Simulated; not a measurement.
# SiO2: properties of a relaxed candidate, part 2 of 4

Aim: for this structure of SiO2, compute bands, density of states and charges, tighten the relaxation, compute its phonons and get the carriers' masses.

DFT PBE+D3(BJ), scalar-relativistic, plane waves, PAW. The steps go on from the part before.

## Step 3: A stricter relaxation, on the response runs' mesh and smearing

input.yaml, as its differences from that of step 2:

```diff
@@ -17,5 +17,2 @@
   mp_grid: { grid: [10, 10, 1] }
-  band_path:
-    path: [[0.5, -0.5, 0.0], [0.0, 0.0, 0.0], [0.0, -0.5, 0.0]]
-    npoints: 14
 hamiltonian:
@@ -24,4 +21,3 @@
 scf:
-  occupations: { method: gaussian, width: 0.02 }
-  n_extra_bands: 15
+  occupations: { method: fixed }
 output:
@@ -30,5 +26,2 @@
   eigenvalues: true
-  populations: true
-  dos: { projected: true, de: 0.02, nscf_kmesh: { grid: [15, 15, 1] } }
-  bader: true
   write_density: true
@@ -37 +30,6 @@
   volumetric_format: npy
+relax:
+  adjacent_minimum: "off"
+  f_tol: 0.001
+  max_steps: 60
+  cell: { stress_2d_tol: 0.005 }
```

Started as:

```bash
$ dft run input.yaml --threads 1 --pin off --max-ram 2560MiB --backend cpu --events-out ev --progress --plain --runs-dir out
```

Output:

```text
Warning: RAYON_NUM_THREADS=1 ignored (pool sized by the plan → 1); use --threads N
Engine: dft, x86_64-unknown-linux-gnu
Pseudopotentials: kind: paw
Pseudopotential: Si, paw, valence charge 4, recommended cutoff 420 eV (normal), Si.paw
Pseudopotential: O, paw, valence charge 6, recommended cutoff 420 eV (normal), O.paw
Functional definition: PBE
  parameter kappa = 0.804
  parameter beta = 0.06672455060314922
  exchange = pbe_x(kappa = kappa, mu = beta*pi^2/3)
  correlation = pbe_c(beta = beta)
Crystal: 6 atoms, lattice volume = 226.851 Å³
Basis set: ecut = 420 eV, 4495 PW (Γ), exchange–correlation on 36×36×486 points (8 copies of the dense FFT grid, shifted against one another)
Bands: 22, of which v1, the nominal top of the filled ones, is band 16 counted from 1 (15 counted from 0)
Symmetry: 2 space group operations
Space group: P-1 (ITA 2), of the structure as read, at distance tolerance 6.1e-5 Å
k-points: 52 of 100
Non-local potential: Si, projectors of the file, l = 0: 2, l = 1: 2, l = 2: 2
Non-local potential: O, projectors of the file, l = 0: 2, l = 1: 2, l = 2: 1
PAW form: soft (Blöchl's): semilocal exchange-correlation on the pseudo side does not see the compensation charge
PAW one-centre angular grid: Si, 110 points (default); XC on 64 Gauss nodes
PAW one-centre angular grid: O, 110 points (default); XC on 64 Gauss nodes
Initial density: superposition of atomic densities (neutral atoms: chi_scale 0, normalization atom), corrected by the library's trained network
Initial wavefunctions: pseudopotential atomic-orbital guess
Functional: x = pbe(κ = 0.804, μ = 0.2195149727645171), c = pbe(β = 0.06672455060314922)
SCF iter   1: F=—  HF=-3547.199853 eV  |F-HF|=—  |Δ(HF+E_count)|=         —  Δρ=1.55e-3  dr2=8.06e-3  ethr=1.77e-3  ⟨swp⟩=8.6  Hψ=8190  notcnv=0  defer=208
preconditioner: auto → Resta (q_TF=auto, 1.968 Å⁻¹)  ε∞=1.6  [insulator: Δε(μ)=6.470 eV  Ē_g=17.610 eV  n_scr=22 (ndim 8)  ℏωp=13.9 eV  f_vac=0.740  ε∞_Penn≈1.6  vacuum switching on, ρ_ref=2.2e-2 e/Å³]
SCF iter   2: F=—  HF=-3547.200679 eV  |F-HF|=—  |Δ(HF+E_count)|=   8.25e-4  Δρ=8.92e-4  dr2=1.27e-3  ethr=2.52e-5  ⟨swp⟩=5.0  Hψ=3788  notcnv=0  defer=208
SCF iter   3: F=—  HF=-3547.201020 eV  |F-HF|=—  |Δ(HF+E_count)|=   3.41e-4  Δρ=4.78e-4  dr2=4.35e-4  ethr=3.97e-6  ⟨swp⟩=3.9  Hψ=2720  notcnv=0  defer=208
SCF iter   4: F=—  HF=-3547.201179 eV  |F-HF|=—  |Δ(HF+E_count)|=   1.59e-4  Δρ=1.49e-4  dr2=2.18e-5  ethr=1.36e-6  ⟨swp⟩=3.7  Hψ=2295  notcnv=0  defer=208
SCF iter   5: F=—  HF=-3547.201332 eV  |F-HF|=—  |Δ(HF+E_count)|=   1.53e-4  Δρ=3.69e-5  dr2=2.35e-6  ethr=6.82e-8  ⟨swp⟩=3.6  Hψ=2811  notcnv=0  defer=208
SCF iter   6: F=—  HF=-3547.201332 eV  |F-HF|=—  |Δ(HF+E_count)|=   7.84e-7  Δρ=1.20e-5  dr2=1.46e-7  ethr=7.35e-9  ⟨swp⟩=3.5  Hψ=2563  notcnv=0  defer=208
iter 7 did not close the SCF: its close was put off until two iterations running show no level that it waits for move by more than its bar (scf_convergence_deferred on its scf_iter line)
SCF iter   7: F=-3547.201332 eV  HF=-3547.201332 eV  |F-HF|=7.89e-8  |Δ(HF+E_count)|=   4.23e-7  Δρ=2.06e-6  dr2=5.87e-9  ethr=3.13e-10  ⟨swp⟩=40.8  Hψ=21386  notcnv=0
iter 8 did not close the SCF: its close was put off until two iterations running show no level that it waits for move by more than its bar (scf_convergence_deferred on its scf_iter line)
SCF iter   8: F=-3547.201332 eV  HF=-3547.201332 eV  |F-HF|=6.49e-10  |Δ(HF+E_count)|=   7.95e-8  Δρ=7.12e-7  dr2=8.32e-10  ethr=1.83e-11  ⟨swp⟩=17.0  Hψ=11483  notcnv=0
iter 9 did not close the SCF: its close was put off until two iterations running show no level that it waits for move by more than its bar (scf_convergence_deferred on its scf_iter line)
SCF iter   9: F=-3547.201332 eV  HF=-3547.201332 eV  |F-HF|=2.82e-10  |Δ(HF+E_count)|=  6.73e-10  Δρ=2.70e-7  dr2=1.13e-10  ethr=2.60e-12  ⟨swp⟩=11.2  Hψ=10135  notcnv=0
SCF iter  10: F=-3547.201332 eV  HF=-3547.201332 eV  |F-HF|=8.91e-11  |Δ(HF+E_count)|=  2.89e-10  Δρ=1.47e-8  dr2=2.46e-13  ethr=1.00e-12  ⟨swp⟩=9.7  Hψ=9073  notcnv=0
SCF 1 converged in 10 iterations: F = -3547.201332 eV  dr2 = 2.46e-13
relax step   1: F+E_penalty+E_count = -3547.20133213 eV  Δ(F+E_penalty+E_count) = +0.000e0 eV  max|allowed force component| = 1.562e-3 eV/Å  Δτ_max = 0.0000 Å  P = +0.008 N/m  Ω = 226.851 Å³  fix = [c, alpha, beta]  reactions: c +0.000 N/m; alpha +0.000, beta +0.000 N/m/rad  (10 SCF iters, dr2 threshold 1.00e-7 eV, accepted)
Crystal: 6 atoms, lattice volume = 226.854 Å³
Initial density: handed on by an earlier stage of this run
Initial wavefunctions: those handed on with the density
iter 1 solved again at ethr=2.40e-6 eV; its pass at ethr=3.10e-3 eV (dr2=7.67e-4 eV) is discarded
SCF iter   1: F=—  HF=-3547.201357 eV  |F-HF|=—  |Δ(HF+E_count)|=         —  Δρ=9.73e-4  dr2=8.69e-4  ethr=2.40e-6  ⟨swp⟩=4.0  Hψ=6353  notcnv=0  defer=208
preconditioner: auto → Resta (q_TF=auto, 1.968 Å⁻¹)  ε∞=1.6  [insulator: Δε(μ)=6.467 eV  Ē_g=17.551 eV  n_scr=22 (ndim 8)  ℏωp=13.9 eV  f_vac=0.738  ε∞_Penn≈1.6  vacuum switching on, ρ_ref=2.2e-2 e/Å³]
SCF iter   2: F=—  HF=-3547.201251 eV  |F-HF|=—  |Δ(HF+E_count)|=   1.06e-4  Δρ=4.83e-4  dr2=1.70e-4  ethr=2.40e-6  ⟨swp⟩=2.4  Hψ=1716  notcnv=0  defer=208
SCF iter   3: F=—  HF=-3547.201250 eV  |F-HF|=—  |Δ(HF+E_count)|=   9.68e-7  Δρ=8.63e-5  dr2=7.77e-6  ethr=5.31e-7  ⟨swp⟩=2.7  Hψ=2157  notcnv=0  defer=208
SCF iter   4: F=—  HF=-3547.201225 eV  |F-HF|=—  |Δ(HF+E_count)|=   2.55e-5  Δρ=1.56e-5  dr2=2.54e-7  ethr=2.43e-8  ⟨swp⟩=3.5  Hψ=2552  notcnv=0  defer=179
SCF iter   5: F=—  HF=-3547.201328 eV  |F-HF|=—  |Δ(HF+E_count)|=   1.04e-4  Δρ=1.07e-5  dr2=2.97e-7  ethr=7.94e-10  ⟨swp⟩=3.8  Hψ=3012  notcnv=0  defer=168
SCF iter   6: F=—  HF=-3547.201328 eV  |F-HF|=—  |Δ(HF+E_count)|=   5.66e-8  Δρ=1.11e-6  dr2=2.25e-9  ethr=7.94e-10  ⟨swp⟩=3.2  Hψ=2104  notcnv=0  defer=168
SCF iter   7: F=—  HF=-3547.201328 eV  |F-HF|=—  |Δ(HF+E_count)|=  3.62e-10  Δρ=4.10e-7  dr2=2.67e-10  ethr=1.00e-12  ⟨swp⟩=28.2  Hψ=18287  notcnv=0
SCF iter   8: F=-3547.201328 eV  HF=-3547.201328 eV  |F-HF|=4.41e-11  |Δ(HF+E_count)|=  5.59e-11  Δρ=1.29e-7  dr2=3.23e-11  ethr=1.00e-12  ⟨swp⟩=11.8  Hψ=8931  notcnv=0
SCF 2 converged in 8 iterations: F = -3547.201328 eV  dr2 = 3.23e-11
relax step   2: F+E_penalty+E_count = -3547.20132843 eV  Δ(F+E_penalty+E_count) = +3.700e-6 eV  max|allowed force component| = 4.363e-3 eV/Å  Δτ_max = 0.0079 Å  P = +0.003 N/m  Ω = 226.854 Å³  energy of the carried Pulay correction = -3.515e-6 eV  fix = [c, alpha, beta]  (8 SCF iters, dr2 threshold 2.36e-10 eV, rejected (line search))
Crystal: 6 atoms, lattice volume = 226.862 Å³
iter 1 solved again at ethr=9.49e-7 eV; its pass at ethr=3.10e-3 eV (dr2=3.04e-4 eV) is discarded
SCF iter   1: F=—  HF=-3547.201287 eV  |F-HF|=—  |Δ(HF+E_count)|=         —  Δρ=6.07e-4  dr2=3.42e-4  ethr=9.49e-7  ⟨swp⟩=4.0  Hψ=6254  notcnv=0  defer=208
preconditioner: auto → Resta (q_TF=auto, 1.968 Å⁻¹)  ε∞=1.6  [insulator: Δε(μ)=6.462 eV  Ē_g=17.551 eV  n_scr=22 (ndim 8)  ℏωp=13.9 eV  f_vac=0.738  ε∞_Penn≈1.6  vacuum switching on, ρ_ref=2.2e-2 e/Å³]
SCF iter   2: F=—  HF=-3547.201243 eV  |F-HF|=—  |Δ(HF+E_count)|=   4.35e-5  Δρ=3.00e-4  dr2=6.56e-5  ethr=9.49e-7  ⟨swp⟩=2.8  Hψ=1748  notcnv=0  defer=208
SCF iter   3: F=—  HF=-3547.201217 eV  |F-HF|=—  |Δ(HF+E_count)|=   2.61e-5  Δρ=5.79e-5  dr2=3.34e-6  ethr=2.05e-7  ⟨swp⟩=2.9  Hψ=2388  notcnv=0  defer=199
SCF iter   4: F=—  HF=-3547.201319 eV  |F-HF|=—  |Δ(HF+E_count)|=   1.02e-4  Δρ=1.37e-5  dr2=3.21e-7  ethr=1.04e-8  ⟨swp⟩=3.6  Hψ=2722  notcnv=0  defer=193
SCF iter   5: F=—  HF=-3547.201319 eV  |F-HF|=—  |Δ(HF+E_count)|=   6.04e-8  Δρ=4.47e-6  dr2=4.20e-8  ethr=1.00e-9  ⟨swp⟩=3.7  Hψ=2667  notcnv=0  defer=193
SCF iter   6: F=—  HF=-3547.201319 eV  |F-HF|=—  |Δ(HF+E_count)|=  6.53e-10  Δρ=1.73e-6  dr2=3.48e-9  ethr=1.31e-10  ⟨swp⟩=3.7  Hψ=2275  notcnv=0  defer=193
SCF iter   7: F=—  HF=-3547.201319 eV  |F-HF|=—  |Δ(HF+E_count)|=  2.74e-10  Δρ=5.83e-7  dr2=2.22e-10  ethr=1.09e-11  ⟨swp⟩=3.3  Hψ=2497  notcnv=0  defer=193
SCF iter   8: F=—  HF=-3547.201319 eV  |F-HF|=—  |Δ(HF+E_count)|=  4.55e-10  Δρ=7.69e-8  dr2=4.79e-12  ethr=6.92e-13 (applied; sched 1.00e-12)  ⟨swp⟩=3.3  Hψ=2605  notcnv=0  defer=193
SCF iter   9: F=-3547.201319 eV  HF=-3547.201319 eV  |F-HF|=8.19e-12  |Δ(HF+E_count)|=  4.27e-11  Δρ=9.91e-9  dr2=1.05e-13  ethr=1.00e-12  ⟨swp⟩=19.4  Hψ=14749  notcnv=0
SCF 3 converged in 9 iterations: F = -3547.201319 eV  dr2 = 1.05e-13
relax step   3: F+E_penalty+E_count = -3547.20131913 eV  Δ(F+E_penalty+E_count) = +1.299e-5 eV  max|allowed force component| = 1.156e-2 eV/Å  Δτ_max = 0.0034 Å  P = -0.052 N/m  Ω = 226.862 Å³  energy of the carried Pulay correction = -1.492e-5 eV  fix = [c, alpha, beta]  reactions: c -0.000 N/m; alpha -0.000, beta -0.000 N/m/rad  (9 SCF iters, accepted)
[... 13 lines left out ...]
relax step   4: F+E_penalty+E_count = -3547.20134986 eV  Δ(F+E_penalty+E_count) = -3.073e-5 eV  max|allowed force component| = 4.869e-4 eV/Å  Δτ_max = 0.0013 Å  P = +0.006 N/m  Ω = 226.846 Å³  energy of the carried Pulay correction = +6.499e-6 eV  fix = [c, alpha, beta]  reactions: c +0.000 N/m; alpha +0.000, beta -0.000 N/m/rad  (7 SCF iters, dr2 threshold 8.35e-9 eV, accepted)
[... 11 lines left out ...]
relax step   5: F+E_penalty+E_count = -3547.20134360 eV  Δ(F+E_penalty+E_count) = +6.265e-6 eV  max|allowed force component| = 3.084e-4 eV/Å  Δτ_max = 0.0003 Å  P = +0.002 N/m  Ω = 226.851 Å³  energy of the carried Pulay correction = +1.079e-7 eV  fix = [c, alpha, beta]  reactions: c +0.000 N/m; alpha -0.000, beta +0.000 N/m/rad  (7 SCF iters, dr2 threshold 7.21e-11 eV, accepted)
Initial wavefunctions: pseudopotential atomic-orbital guess (no wavefunctions were taken with the density)
iter 1 solved again at ethr=6.79e-7 eV; its pass at ethr=3.10e-3 eV (dr2=2.17e-4 eV) is discarded
SCF iter   1: F=—  HF=-3547.201264 eV  |F-HF|=—  |Δ(HF+E_count)|=         —  Δρ=2.03e-6  dr2=7.28e-9  ethr=6.79e-7  ⟨swp⟩=6.0  Hψ=13149  notcnv=0  defer=208
eigensolver tolerance schedule: the retry pair's looser diagonalisation over-reported the residual by 29856.86 of it (diagonalisation noise at an unbounded share of the residual, at the tolerance the schedule requests for it); recorded, not acted on — ethr = c·dr2/N_el stays at c = 1.0e-1
preconditioner: auto → Resta (q_TF=auto, 1.968 Å⁻¹)  ε∞=1.6  [insulator: Δε(μ)=6.465 eV  Ē_g=17.646 eV  n_scr=22 (ndim 8)  ℏωp=13.9 eV  f_vac=0.738  ε∞_Penn≈1.6  vacuum switching on, ρ_ref=2.3e-2 e/Å³]
SCF iter   2: F=—  HF=-3547.201341 eV  |F-HF|=—  |Δ(HF+E_count)|=   7.67e-5  Δρ=1.31e-6  dr2=3.97e-9  ethr=2.27e-11  ⟨swp⟩=7.1  Hψ=5468  notcnv=0  defer=208
SCF iter   3: F=—  HF=-3547.201341 eV  |F-HF|=—  |Δ(HF+E_count)|=  9.69e-10  Δρ=7.43e-7  dr2=1.08e-9  ethr=1.24e-11  ⟨swp⟩=2.2  Hψ=1700  notcnv=0  defer=208
SCF iter   4: F=—  HF=-3547.201341 eV  |F-HF|=—  |Δ(HF+E_count)|=  1.96e-10  Δρ=5.41e-7  dr2=5.87e-10  ethr=3.36e-12  ⟨swp⟩=2.0  Hψ=1621  notcnv=0  defer=208
SCF iter   5: F=—  HF=-3547.201341 eV  |F-HF|=—  |Δ(HF+E_count)|=  1.46e-10  Δρ=1.78e-7  dr2=2.98e-11  ethr=1.83e-12  ⟨swp⟩=2.3  Hψ=1883  notcnv=0  defer=208
SCF iter   6: F=—  HF=-3547.201341 eV  |F-HF|=—  |Δ(HF+E_count)|=  4.05e-11  Δρ=2.76e-7  dr2=1.28e-10  ethr=9.33e-14 (applied; sched 1.00e-12)  ⟨swp⟩=3.9  Hψ=2779  notcnv=0  defer=208
SCF iter   7: F=—  HF=-3547.201341 eV  |F-HF|=—  |Δ(HF+E_count)|=  4.18e-11  Δρ=1.79e-7  dr2=6.16e-11  ethr=4.01e-13 (applied; sched 1.00e-12)  ⟨swp⟩=1.1  Hψ=1092  notcnv=0  defer=208
SCF iter   8: F=—  HF=-3547.201341 eV  |F-HF|=—  |Δ(HF+E_count)|=  1.32e-11  Δρ=9.06e-8  dr2=1.21e-11  ethr=1.92e-13 (applied; sched 1.00e-12)  ⟨swp⟩=2.1  Hψ=1710  notcnv=0  defer=208
SCF iter   9: F=—  HF=-3547.201341 eV  |F-HF|=—  |Δ(HF+E_count)|=  2.18e-11  Δρ=6.45e-8  dr2=7.60e-12  ethr=3.79e-14 (applied; sched 1.00e-12)  ⟨swp⟩=1.8  Hψ=1431  notcnv=0  defer=208
SCF iter  10: F=-3547.201341 eV  HF=-3547.201341 eV  |F-HF|=4.50e-11  |Δ(HF+E_count)|=  5.68e-11  Δρ=1.69e-9  dr2=8.53e-15  ethr=1.00e-12  ⟨swp⟩=31.3  Hψ=15941  notcnv=0
SCF 6 converged in 10 iterations: F = -3547.201341 eV  dr2 = 8.53e-15
relax step   6: F+E_penalty+E_count = -3547.20134097 eV  Δ(F+E_penalty+E_count) = +2.628e-6 eV  max|allowed force component| = 3.086e-4 eV/Å  Δτ_max = 0.0000 Å  P = +0.002 N/m  Ω = 226.851 Å³  fix = [c, alpha, beta]  reactions: c +0.000 N/m; alpha -0.000, beta +0.000 N/m/rad  stress off target by 2.95e-3 N/m on what of the cell is left free  SCF on the basis re-selected at this cell (its energy is not comparable with the rows above)  (10 SCF iters)
basis re-selected at this cell: Δ(F+E_penalty+E_count) = +2.628e-6 eV, ΔP = +0.000 N/m vs the last step (what re-selecting the basis moved, of the pressure what is left beyond the Pulay correction that the steps carried, after the strain that the cell walked since its last selection, with what the two solves' SCF thresholds leave and, on support functions, any second-order correction that the steps lacked; it is no measure of the basis error at this ecutwfc). This SCF's stress stands 2.95e-3 N/m from its target on what of the cell is left free (relax.cell.stress_2d_tol is 5.00e-3 N/m) and its largest allowed force component is 3.09e-4 eV/Å (relax.f_tol is 1.00e-3 eV/Å): within both
WARN: The output density's exchange-correlation potential varies sharply where the density is thin. Do not read a vacuum level from v_tot or v_xc, or from such a field of the output density. On a cell that repeats whose density bears no net charge and no dipole along the vacuum's axis use v_es (v_loc + v_h of the components); under efield.dipole_correction with no amplitude use v_es + v_field, which holds any external_charges[].barrier, or the levels of the report's work_function block, which leave it out; under a non-zero efield.amplitude the vacuum is tilted and has no level; on a cell that repeats and bears such a dipole with no correction it is tilted too, and efield.dipole_correction with no amplitude gives each side of its ramp a level where efield: is served; in a cell that repeats whose density bears a net charge (total_charge, or a fill off its count) it is curved and has none; of a slab under crystal.periodic whose density bears no net charge use v_es, which has a level on each side, short of where the two are joined; of another it falls or rises all the way out and has none; of a slab beside external_charges read slab_vacuum_level instead, which it has where they leave it neutral. The grid or the basis barely resolves most such structure, and the values can differ between equally converged runs; as a rule a tighter scf.convergence.dr2_threshold does not remove it. Where the density itself ripples (under the LDA too) a higher basis.ecutwfc lessens it. The files hold the spikes' plane waves up to the density's cutoff. Files: v_tot_of_output_density and the like, and their columns of v_z.tsv (output.write_potential); v_xc_of_output_density and the like, and their columns of v_comp_z.tsv (output.write_potential_components). Measured: with its Gaussian average of σ = 0.25 Å subtracted twice, the exchange-correlation potential is over 0.1 eV at 8 of the grid points where the equally averaged density (valence and model cores) is under 1e-3 e/Å³, and 0.127 eV at the most among them, at an averaged density of 1.0e-6 e/Å³. The input density's (outcome.potential() and, of a run that writes arrays, v_tot and v_xc) is over 0.1 eV, so measured, at 8 points of its own thin density, 0.127 eV at the most. See output.write_potential in the manual, Limitations
SCF converged after 10 iterations
Free energy (F): -3547.201341 eV
Harris-Foulkes:  -3547.201341 eV  (|F-HF|=4.50e-11)
Internal energy: -3547.201341 eV  (E = F + TS)
E sigma→0 (E₀):  -3547.201341 eV
Fermi energy:    -8.832907 eV
--- Per-component energies (eV) ---
  E_band       = -509.806243
  E_kinetic    = 809.454899
  E_local      = -93645.469663  (includes V_loc(G=0)·N_el)
  E_nonlocal   = 235.895964
  E_hartree    = 46359.925546
  E_xc         = -411.858178
  E_vxc        = -479.220819  (∫ρ·V_xc dr)
  E_paw        = -1659.759101  (= ΣΔE_a)
  E_vpaw       = -150.327803  (= ΣTr[D̂ρ^β])
  E_aug_tail   = 0.010104  (compensation charges beyond the density's cutoff)
  E_ewald      = 44765.535654
  E_disp       = -0.936565  (pairwise vdW)
  E_smearing   = -0.000000  (= −TS)
  E_closure    = 0.000000  (closes the sum)
  Σ components = -3547.201341   (vs F -3547.201341, Δ=0.00e0)
--- Forces (eV/Å), atoms counted from 1 ---
  atom   1  Si     0.00030859    -0.00019333    -0.00000199
  atom   2  Si    -0.00030859     0.00019333     0.00000199
  atom   3  O     -0.00020054     0.00011441    -0.00003663
  atom   4  O     -0.00005678     0.00005952     0.00003746
  atom   5  O      0.00005678    -0.00005952    -0.00003746
  atom   6  O      0.00020054    -0.00011441     0.00003663
  max |Σ_I F_I| component: 2.71e-20 eV/Å
--- 2D stress c σ (N/m, compression-positive) ---
        0.001561       0.001176       0.000000
        0.001176       0.001954       0.000000
        0.000000       0.000000       0.000000
  P = ½ c Tr σ = 0.0018 N/m
--- Band table (eV; the first three rows and the last of 52) ---
  k-point 0: bands = ["-30.0554", "-30.0208", "-26.3279", "-26.2430", "-13.7834", "-13.2889", "-10.9212", "-10.9211", "-10.9089", "-10.9089", "-9.8809", "-9.8548", "-9.8547", "-9.8387", "-9.8386", "-9.2185", "-2.3678", "-1.9380 (-1.9380°)", "-0.4703 (-0.4704°)", "-0.4559 (-0.4563°)", "-0.1252", "-0.1191"]
  k-point 1: bands = ["-29.8806", "-29.8465", "-26.2559", "-26.1749", "-13.6945", "-13.2499", "-11.8919", "-11.8101", "-11.1723", "-11.1570", "-10.4180", "-10.3645", "-9.8384", "-9.8190", "-9.4786", "-8.9697", "-1.7454", "-1.3750 (-1.3750°)", "-0.0654 (-0.0680°)", "-0.0140", "0.2269", "0.2548"]
  k-point 2: bands = ["-29.3759", "-29.3434", "-26.0794", "-26.0104", "-13.7953", "-13.6779", "-13.4074", "-13.1342", "-11.6944", "-11.6745", "-11.4527", "-11.2204", "-9.9046", "-9.8777", "-9.2140", "-8.8435", "-0.5515 (-0.5515°)", "-0.3367 (-0.3367°)", "0.5658 (0.5651°)", "0.6249 (0.6235°)", "1.1114", "1.2679"]
  k-point 51: bands = ["-27.2214", "-27.2106", "-26.1627", "-26.1396", "-17.0139", "-16.9351", "-15.1546", "-15.0553", "-12.6935", "-12.6684", "-10.6978", "-10.5988", "-10.2954", "-10.2548", "-9.9575", "-9.6684", "-0.9268", "-0.7808", "1.3791", "1.7120", "3.5073", "4.1054"]
  ° read free of the cell's end (the report's vacuum.weakly_bound_levels)
--- Relaxed structure (5 steps of the walk, 4 accepted, 1 SCFs on fresh bases) ---
  F+E_penalty+E_count = -3547.20134097 eV   max|allowed force component| = 3.086e-4 eV/Å   (the final SCF, on the basis selected at the relaxed cell)
  cell:  # Å, volume = 226.8509 Å³
    - [2.6879351546571906, -0.01526821991295443, 9.525289138468015e-119]
    - [-1.3307659855267666, 2.3354495282903724, -1.9775225917760958e-118]
    - [1.2713709136456837e-117, -2.3452916982307102e-117, 36.2542642]
  atoms:
    - { symbol: Si, position: [0.583215185759248, 0.4167326782566929, 0.2261283255809913] }
    - { symbol: Si, position: [-0.08321518575924775, 0.08326732174330713, 0.35311388115234216] }
    - { symbol: O, position: [0.9165549001138265, 0.08339350762779295, 0.251376763403889] }
    - { symbol: O, position: [0.24988404229689065, 0.750062197831552, 0.20082144813039488] }
    - { symbol: O, position: [0.25011595770310946, 0.7499378021684482, 0.3784207586029386] }
    - { symbol: O, position: [0.5834450998861739, 0.4166064923722072, 0.3278654433294445] }
```

It took 89 s on 1 thread of Intel Xeon 6975P-C (Granite Rapids), shared host; peak memory 0.6 GiB.

Step by step:

```
step  energy from step 1 (eV/cell)  largest force component (eV/Å)  area (Å²)
   1                        0.0000                          0.0016      6.257
   2                        0.0000                          0.0044      6.257
   3                        0.0000                          0.0116      6.258
   4                        0.0000                          0.0005      6.257
   5                        0.0000                          0.0003      6.257
   6                        0.0000                          0.0003      6.257
```

Step 1 is the start. The plane-wave basis is chosen anew at step 6, where the geometry repeats and the energy can jump. Not accepted: step 2.

```
                                                before           after
                                 a (Å)           2.688           2.688
                                 b (Å)           2.688           2.688
                                 γ (°)           120.0           120.0
                        area (Å²/atom)            1.04            1.04
thickness between outermost nuclei (Å)            6.43            6.44
                 shortest distance (Å)           1.802           1.802
                           layer group  p-3m1 (No. 72)  p-3m1 (No. 72)
```

Density in a lattice plane of the grid's cell (edges 2.69 and 36.25 Å, at 0.083 of the third edge), which holds Si and O.

Ten even steps from ' ' (0.00 e/Å³) to '@' (6.25 e/Å³):
```
            
            
            
            
            
            
            
            
            
            
            
            
            
            
@@::    ::@@
    ....    
            
            
            
            
```
Columns run along the first of these edges and rows up along the second, over one cell in 6 and 20 even steps from the bottom left corner. Atoms in the plane (fractional): Si at (0.92, 0.35), O at (0.92, 0.25).

ELF in the same plane.

Ten even steps from '0' (0.00) to '9' (0.79):
```
000000
000000
000000
000000
000000
000000
000000
000000
000000
000000
000000
026620
133232
002200
693396
049940
000000
000000
000000
000000
```
Columns run along the first of these edges and rows up along the second, over one cell in 6 and 20 even steps from the bottom left corner. Atoms in the plane (fractional): Si at (0.92, 0.35), O at (0.92, 0.25).

Both are smooth fields of the valence electrons: close to the nuclei they are not physical.

Maxima of ELF outside the ion cores: 0.89 beside O, off the lines to its neighbours, 0.6 Å from O; 0.86 on the O–Si line, 0.7 Å from O.

(Continued in part 3 of 4.)
